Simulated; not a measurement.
# Mg on a Ga site in GaP, part 4 of 4

Aim: make a Mg on a Ga site in a supercell of 32 atoms of GaP, relax it, in the charges 0, -1, and find its formation energy, moment and surroundings.

DFT LDA, scalar-relativistic, plane waves, PAW. Earlier steps stand in the parts before.

## 12. More of the same log: Mg on a Ga site (a), charge -1, atoms relaxed at the host's cell

Output, continued:

```text
  k-point 0: bands = ["-66.6076", "-34.0382", "-34.0382", "-34.0380", "-7.7109", "-7.7108", "-7.7104", "-7.7104", "-7.7104", "-7.7092", "-7.7091", "-7.7091", "-7.7080", "-7.6795", "-7.6794", "-7.6794", "-7.6566", "-7.6419", "-7.6419", "-7.6419", "-7.5942", "-7.5941", "-7.5941", "-7.5933", "-7.5932", "-7.5832", "-7.5832", "-7.5832", "-7.5721", "-7.5664", "-7.5663", "-7.5663", "-7.5657", "-7.5657", "-7.5656", "-7.5648", "-7.5648", "-7.5600", "-7.5599", "-7.5599", "-7.5573", "-7.5573", "-7.5573", "-7.5566", "-7.5566", "-7.5519", "-7.5518", "-7.5518", "-7.5518", "-7.5241", "-7.5241", "-7.5240", "-7.5195", "-7.5195", "-7.5194", "-7.5095", "-7.5095", "-7.5095", "-7.5073", "-7.5058", "-7.5057", "-7.5008", "-7.5008", "-7.5007", "-7.4986", "-7.4986", "-7.4985", "-7.4843", "-7.4837", "-7.4837", "-7.4836", "-7.4828", "-7.4828", "-7.4816", "-7.4816", "-7.4816", "-7.4813", "-7.4813", "-7.4812", "-4.8413", "-4.8412", "-4.8412", "-4.5332", "-3.1407", "-3.1406", "-3.1405", "-3.1339", "-3.1338", "-3.1265", "-3.1265", "-3.1265", "-2.9201", "-2.9200", "-2.9200", "-2.4965", "0.7629", "0.7630", "0.7665", "0.7665", "0.7666", "0.7744", "0.7746", "0.7747", "0.9336", "0.9337", "0.9340", "2.2659", "3.1636", "3.1636", "3.1637", "3.4085", "3.6766", "3.6766", "3.6766", "3.7305", "3.7305", "3.7306", "3.7618", "3.7619", "3.9652", "3.9653", "3.9653", "4.5721", "4.9579", "4.9643", "4.9643", "4.9644", "4.9664", "4.9664", "5.0492", "5.0494", "5.0494", "5.4271", "5.4272", "5.4274", "6.4290", "6.4290", "6.4341", "6.4342", "6.4342", "6.7408", "6.7410", "6.7413", "9.2391", "9.2393", "9.2394", "9.3757", "9.3758", "9.3759", "9.3943", "9.4321", "9.4322", "9.4323", "9.5451", "9.5451", "9.6758", "9.6760", "9.6761", "10.4786", "11.7689", "11.7690", "11.7691", "11.7956", "11.7956", "11.9535", "11.9542", "11.9544", "11.9819", "11.9819", "12.0423", "12.0425", "12.0430", "12.1885", "12.1891", "12.1894"]
[... 3 lines left out ...]
--- Relaxed structure (4 steps of the walk, 4 accepted, 0 SCFs on fresh bases) ---
  F+E_penalty+E_count = -69127.03454831 eV   max|allowed force component| = 3.887e-3 eV/Å
  atoms:
    - { symbol: Mg, position: [0.24950165035137073, -0.0007437565145208269, 0.7488113318936499] }
    - { symbol: Ga, position: [0.5030305799653955, 0.7506078951591366, 0.7489887017715635] }
    - { symbol: Ga, position: [0.7496304636766844, 0.49940611231959153, 0.748912739452122] }
    - { symbol: Ga, position: [0.7496111023143461, -0.0006219991838335992, 0.24891445491759318] }
    - { symbol: Ga, position: [0.0008021443964747466, 0.9994706468537286, 0.00232484768300123] }
    - { symbol: Ga, position: [0.24966066666696282, 0.7506096902796213, 0.002359949567392855] }
    - { symbol: Ga, position: [0.49854746840834013, 0.5016420048812587, -0.0021551714446651654] }
    - { symbol: Ga, position: [0.7518657090670131, 0.2483578629300776, -0.0021311199296938366] }
    - { symbol: Ga, position: [0.000803834748679233, 0.25281714259148924, 0.7489681766699328] }
    - { symbol: Ga, position: [0.5030076574610659, -0.000514859450899001, 0.5001185027472556] }
    - { symbol: Ga, position: [0.7473841818670452, 0.7461365780579474, 0.49564020581047574] }
    - { symbol: Ga, position: [-0.003674111220310916, 0.7461445344183828, 0.24672241515163534] }
    - { symbol: Ga, position: [0.24961443440004633, 0.49940811908339, 0.24892957731502902] }
    - { symbol: Ga, position: [0.4985529433892534, 0.24834831348118874, 0.2511753266712132] }
    - { symbol: Ga, position: [-0.0036938630905946988, 0.4971910431869161, 0.49561877745867955] }
    - { symbol: Ga, position: [0.24965623413795007, 0.252846517654954, 0.5001370572601342] }
    - { symbol: P, position: [0.24966890194649985, -0.0005283627779988642, 0.009246149852327246] }
    - { symbol: P, position: [0.5002829948436628, 0.7519119533842391, -0.0003904875665269869] }
    - { symbol: P, position: [0.7478330306481666, 0.4976270879435977, -0.00356227735986607] }
    - { symbol: P, position: [0.7514934460201752, -0.0005195965770472266, 0.498296827948256] }
    - { symbol: P, position: [-0.0009975055637582442, -0.0005059246472252366, 0.2508283478396331] }
    - { symbol: P, position: [0.2496677969261321, 0.7487875822962375, 0.25084633199458173] }
    - { symbol: P, position: [0.4971264713956665, 0.49761547417726754, 0.24712754953155924] }
    - { symbol: P, position: [0.7478086316896352, 0.24689417835161692, 0.24711924780819888] }
    - { symbol: P, position: [0.0021254541497709445, 0.25010479649415596, -0.00039077735862161345] }
    - { symbol: P, position: [0.5099386794825359, -0.0005295266721879743, 0.7489827826891584] }
    - { symbol: P, position: [0.7515147029569016, 0.7487779941129751, 0.7489852806155329] }
    - { symbol: P, position: [-0.01079192607379599, 0.73901927444177, 0.4885328307893282] }
    - { symbol: P, position: [0.24967151303868768, 0.5013282167453702, 0.4983095384797117] }
    - { symbol: P, position: [0.5002835364387508, 0.2501132566117278, 0.5014403504657046] }
    - { symbol: P, position: [-0.0009955677446957523, 0.5013179962702027, 0.748988418416447] }
    - { symbol: P, position: [0.249660564605942, 0.25967936949686954, 0.7489802000592561] }
```

Run time: 2.8 min. Hardware: 4 threads of Arm Neoverse N1, shared host; peak memory 2.1 GiB.

The steps of the relaxation:

```
step  energy from step 1 (eV/cell)  largest force component (eV/Å)
   1                        0.0000                          0.5352
   2                       -0.0474                          0.1544
   3                       -0.0535                          0.0039
   4                       -0.0535                          0.0039
```

Step 1 is the start. Step 4 solves the same geometry again.

The atom that moved most is P26, by 0.05 Å.

For the maps the cell is shifted so that the defect's site lies at its middle.

Density in a lattice plane of the grid's cell (edges 9.34 and 9.34 Å, at 0.510 of the third edge), which holds Mg and Ga and P.

Ten even steps from '0' (0.00 e/Å³) to '9' (47.56 e/Å³):
```
200000000000000000000001
000000000000000000000000
000000000000000000000000
000000110000000000000000
000001930000000000000000
000000100000000000000000
000000000000000000000000
000000000000000000000000
000000000000000000000000
000000000001520000000000
000000000001100000000000
000000000000000000000000
000000000000000000000000
000000000000000000000000
000000000000000001840000
000000000000000000200000
000000000000000000000000
000000000000000000000000
000000000000000000000000
930000000000000000000001
```
Columns run along the first of these edges and rows up along the second, over one cell in 24 and 20 even steps from the bottom left corner. Atoms in the plane (fractional): Mg at (0.50, 0.49), Ga at (0.00, 0.99), Ga at (0.26, 0.75), Ga at (0.76, 0.24), P at (0.50, 0.75), P at (0.01, 0.24), P at (0.25, 1.00), P at (0.77, 0.49).

ELF in the same plane.

Values, 12 rows by 12 columns:
```
0.21 0.43 0.78 0.89 0.70 0.11 0.32 0.44 0.18 0.02 0.16 0.26
0.14 0.15 0.53 0.32 0.27 0.69 0.71 0.75 0.35 0.02 0.10 0.20
0.01 0.10 0.26 0.29 0.24 0.89 0.01 0.64 0.27 0.01 0.03 0.03
0.03 0.15 0.26 0.23 0.42 0.82 0.93 0.82 0.11 0.16 0.26 0.17
0.03 0.08 0.19 0.13 0.18 0.60 0.18 0.06 0.68 0.72 0.73 0.52
0.01 0.02 0.02 0.01 0.05 0.09 0.22 0.20 0.94 0.01 0.54 0.47
0.14 0.28 0.14 0.03 0.10 0.06 0.23 0.38 0.85 0.80 0.79 0.15
0.67 0.78 0.39 0.03 0.09 0.12 0.06 0.19 0.50 0.36 0.27 0.54
0.00 0.61 0.29 0.01 0.03 0.03 0.01 0.09 0.26 0.21 0.20 0.89
0.89 0.75 0.11 0.16 0.29 0.14 0.03 0.15 0.26 0.20 0.42 0.79
0.36 0.27 0.61 0.69 0.78 0.38 0.03 0.09 0.19 0.14 0.16 0.53
0.38 0.22 0.90 0.01 0.60 0.25 0.02 0.03 0.03 0.01 0.10 0.28
```
Columns run along the first of these edges and rows up along the second, over one cell in 12 and 12 even steps from the bottom left corner. Atoms in the plane (fractional): Mg at (0.50, 0.49), Ga at (0.00, 0.99), Ga at (0.26, 0.75), Ga at (0.76, 0.24), P at (0.50, 0.75), P at (0.01, 0.24), P at (0.25, 1.00), P at (0.77, 0.49).

Both are smooth fields of the valence electrons: close to the nuclei they are not physical.

The highest ELF values outside the cores: 0.96 on the P–Mg line, 1.1 Å from P; 0.95 in the shell around P, 0.7 Å from P; 0.92 on the P–Ga line, 1.0 Å from P.

## 13. Energies of the defect

| charge | E(defect cell) - E(host) (eV) | image and alignment correction (eV) | over the neutral state, Fermi level at the valence top (eV) | formation energy (eV) | moment over the host's (μB) | largest move (Å) | neighbours |
| --- | --- | --- | --- | --- | --- | --- | --- |
| 0 | 1806.489 | 0.000 | 0.000 | 1.11 | 0.50 | 0.12 | 3 P at 2.45 Å, 1 P at 2.46 Å |
| -1 | 1813.219 | 0.275 | -0.256 | 0.85 | 0.00 | 0.10 | 4 P at 2.43 Å |

Atoms are taken from and returned to the elements' standard states: Ga -3706.981 eV, Mg -1901.602 eV an atom at this level. Charged cells are corrected for image charges with the static dielectric tensor and aligned with the host's potential at far atoms (dft place-levels); the valence top of the host lies at 7.262 eV on the runs' scale, and no band-filling term is added.

```
Fermi level (eV)  charge 0  charge -1
            0.00      1.11       0.85
            0.35      1.11       0.51
            0.69      1.11       0.16
            1.04      1.11      -0.18
            1.38      1.11      -0.53
```

## 14. Outcome

The summary covers parts 1 to 4. Changes of volume or cell count from the first structure of part 1.

| quantity | value |
| --- | --- |
| relaxed cell (conventional) | a = 5.391 Å, b = 5.391 Å, c = 5.391 Å, α = 90.00°, β = 90.00°, γ = 90.00° |
| space group (0.01 Å) | F-43m (No. 216) |
| volume | 19.59 Å³/atom |
| formation energy (elements from runs with the same settings, not shown) | -0.41 eV/atom |
| host gap | 1.38 eV |
| formation energy, neutral | 1.11 eV |
| moment, neutral | 0.50 μB |
| nearest atoms after relaxation, one image of each, neutral | 3 P at 2.45 Å, 1 P at 2.46 Å |
| level (0/-1) above the valence top | -0.26 eV (outside the gap) |

**Reading.** The relaxed volume is 3.3 % smaller than at the start. A measured lattice constant a of GaP is 5.4505 Å (quoted in “Selective Growth of GaP Crystals on CMOS-Compatible Si Nanotip Wafers by Gas Source Molecular Beam Epitaxy”, 2024, pmc:10995952); the calculated 5.391 Å misses it by -1.1 %. That is the cell relaxed with LDA, without thermal expansion or zero-point motion. Forming the neutral defect takes 1.11 eV with the elements as reservoirs. The neutral defect changes the cell's moment by 0.50 μB (a fraction, from partly filled bands of the small cell). Among the charges computed the stable one is -1 at the valence top and stays so across the gap of 1.38 eV. In charge 0 the extra carrier would gain by moving to a band edge of the host at this level and cell size; a small cell and a semilocal functional both favour that, so a real bound level isn't ruled out. The alignment term, up to 0.08 eV here, is marked as doubtful by the program in a cell of this size. Levels are placed in the host's Kohn-Sham gap, which is usually too small at this level and squeezes them. With 32 host sites the defect feels its images, so energies are good to tenths of an eV at best. Other minima may exist. Where the defect's electrons or holes spill into a band, band filling in so small a cell adds more.
